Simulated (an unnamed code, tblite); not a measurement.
# ZnSnP2 with GFN2-xTB from a Python script

These are simulated results from tblite 0.8.0, not measurements. The cell began as a database structure and was relaxed with r2SCAN in plane waves (unnamed code). It may be hypothetical. All runs are without spin polarisation.

Space group P-4m2 (No. 115), tetragonal; a = 4.005 Å, c = 5.630 Å in the conventional setting, 22.58 Å³ an atom. Zn is surrounded by 4 P at 2.38 Å; Sn is surrounded by 4 P at 2.52 Å; P is surrounded by 2 Zn at 2.38 Å and 2 Sn at 2.52 Å.

tblite solves periodic systems at the zone centre alone, so the script builds a cluster of 3×3×2 conventional cells (72 atoms), which folds in a coarse mesh of k points.

run.py reads:

```python
import json
from ase import Atoms
from ase.build import make_supercell
from ase.units import Bohr, GPa, Hartree
from tblite.interface import Calculator

atoms = Atoms(['Zn', 'Sn', 'P', 'P'],
              cell=[[4.005225, 0.0, 0.0], [0.0, 4.005225, 0.0], [0.0, 0.0, 5.629962]],
              scaled_positions=[[0.0, 0.0, -0.0], [0.5, 0.5, 0.5], [-0.0, 0.5, 0.22692], [0.5, 0.0, 0.77308]],
              pbc=True)
cluster = make_supercell(atoms, [[3, 0, 0], [0, 3, 0], [0, 0, 2]])
calc = Calculator('GFN2-xTB', cluster.numbers, cluster.positions / Bohr, lattice=cluster.cell[:] / Bohr, periodic=cluster.pbc)
calc.set('temperature', 0.02 / Hartree)
calc.set('max-iter', 150)
res = calc.singlepoint()
levels = res.get('orbital-energies') * Hartree
nv = round(res.get('orbital-occupations').sum() / 2)
cells = len(cluster) // len(atoms)
out = {'energy_per_cell': res.get('energy') * Hartree / cells, 'homo': levels[nv - 1], 'lumo': levels[nv],
       'stress': (-res.get('virial') * Hartree / cluster.get_volume() / GPa).tolist(), 'charges': res.get('charges')[:len(atoms)].tolist(), 'electrons': 2 * nv / cells}
json.dump(out, open('results.json', 'w'))
for key, value in out.items():
    print(key, value)
```

Command: `python run.py`.

What it printed:

```
------------------------------------------------------------
  cycle        total energy    energy error   density error
------------------------------------------------------------
      1     -127.7720610673  -1.2822971E+02   3.9078037E-01
      2      55.78056765448   1.8355263E+02   8.1641986E-01
      3     -108.2539686400  -1.6403454E+02   7.2895007E-01
      4     -125.1927714387  -1.6938803E+01   4.0649491E-01
      5     -134.6854400750  -9.4926686E+00   3.3402124E-01
      6     -140.3923311004  -5.7068910E+00   9.2237785E-02
      7     -140.2902379765   1.0209312E-01   7.8262960E-02
      8     -141.2165028611  -9.2626488E-01   2.7485819E-02
      9     -141.2568738264  -4.0370965E-02   3.4595433E-02
     10     -141.2614413373  -4.5675109E-03   3.0239569E-02
     11     -141.0115481172   2.4989322E-01   5.8095529E-02
     12     -141.0083833156   3.1648016E-03   5.7189430E-02
     13     -141.0081363064   2.4700918E-04   5.7216512E-02
     14     -141.2399550351  -2.3181873E-01   1.7613146E-02
     15     -141.2506960539  -1.0741019E-02   1.3888510E-02
     16     -141.2552699158  -4.5738618E-03   1.1873297E-02
     17     -141.2615889414  -6.3190256E-03   8.3624521E-03
     18     -141.2641830461  -2.5941047E-03   6.3631140E-03
     19     -141.2659927115  -1.8096655E-03   4.3191997E-03
     20     -141.2665989987  -6.0628721E-04   3.1557911E-03
     21     -141.2668001479  -2.0114917E-04   2.3104710E-03
     22     -141.2668741427  -7.3994750E-05   1.6675805E-03
     23     -141.2668561701   1.7972541E-05   1.7895902E-03
     24     -141.2668337877   2.2382450E-05   1.8907051E-03
     25     -141.2668788817  -4.5094053E-05   1.4385694E-03
     26     -141.2669149801  -3.6098412E-05   1.1031077E-03
     27     -141.2669454524  -3.0472258E-05   8.3481848E-04
     28     -141.2669783160  -3.2863635E-05   5.5008817E-04
     29     -141.2669927327  -1.4416631E-05   3.9605502E-04
     30     -141.2669990286  -6.2959062E-06   3.1451963E-04
     31     -141.2669999578  -9.2923116E-07   3.0387024E-04
     32     -141.2670008466  -8.8882749E-07   2.6913102E-04
     33     -141.2670055658  -4.7191407E-06   1.5254497E-04
     34     -141.2670079180  -2.3522815E-06   7.1657475E-05
     35     -141.2670079765  -5.8405504E-08   6.8747281E-05
     36     -141.2670079408   3.5652619E-08   6.8506564E-05
     37     -141.2670079707  -2.9906772E-08   6.5427165E-05
     38     -141.2670080730  -1.0230562E-07   5.9687041E-05
     39     -141.2670083388  -2.6574082E-07   4.4850943E-05
     40     -141.2670085380  -1.9920333E-07   2.6837968E-05
     41     -141.2670085666  -2.8671934E-08   1.8383878E-05
------------------------------------------------------------

energy_per_cell -213.55950570078778
homo -9.515831885283593
lumo -9.465023682404757
stress [[0.5906587037143115, -1.081127438339787e-07, -8.42364364758762e-07], [-1.0811274387941538e-07, 0.5906743495509261, 7.700259642249389e-07], [-8.423643647650926e-07, 7.700259642076804e-07, -0.09167987065107473]]
charges [0.016265209219779475, 0.10670642939679786, -0.061488321134873104, -0.06148797709457445]
electrons 16.0
```

The cycle table is in hartree for the whole cluster, and the lines after it are in eV (the energy for one cell). The printed stress is in GPa and positive in compression, and the pressure is its mean diagonal.

GFN2-xTB gives a gap of 0.05 eV. On the same cell, plane-wave PBE (unnamed code, 6×6×4 k points and the special points) gives a gap of 0.56 eV and r2SCAN a gap of 0.86 eV; on shared hosts these took about 9.5 and 22 core-seconds on the 4-atom cell. Spin-orbit coupling, left out in all these runs, can cut or reorder the gap by tenths of an eV, up to about 1 eV with Pb or Bi.

The same script was run on cells scaled at fixed shape and fractional coordinates:

```json
{"volume (Å³/atom)": "19.87", "energy (meV/atom)": "73.5", "pressure (GPa, positive in compression)": "9.75", "gap (eV)": "0.65"}
{"volume (Å³/atom)": "21.22", "energy (meV/atom)": "16.7", "pressure (GPa, positive in compression)": "4.11", "gap (eV)": "0.35"}
{"volume (Å³/atom)": "22.58", "energy (meV/atom)": "0.0", "pressure (GPa, positive in compression)": "0.36", "gap (eV)": "0.05"}
{"volume (Å³/atom)": "23.93", "energy (meV/atom)": "4.7", "pressure (GPa, positive in compression)": "-1.76", "gap (eV)": "0.00"}
{"volume (Å³/atom)": "25.29", "energy (meV/atom)": "28.2", "pressure (GPa, positive in compression)": "-3.67", "gap (eV)": "0.00"}
```

The pressure crosses zero near 22.8 Å³/atom, but the curve is too rough for a fit.

xTB was fitted mostly to molecules, and a small cluster samples few k points, so gaps, pressures and kinks along a curve can be far from a solid's.

Spin-orbit coupling is left out, which matters wherever the heavy atoms make up the band edges.
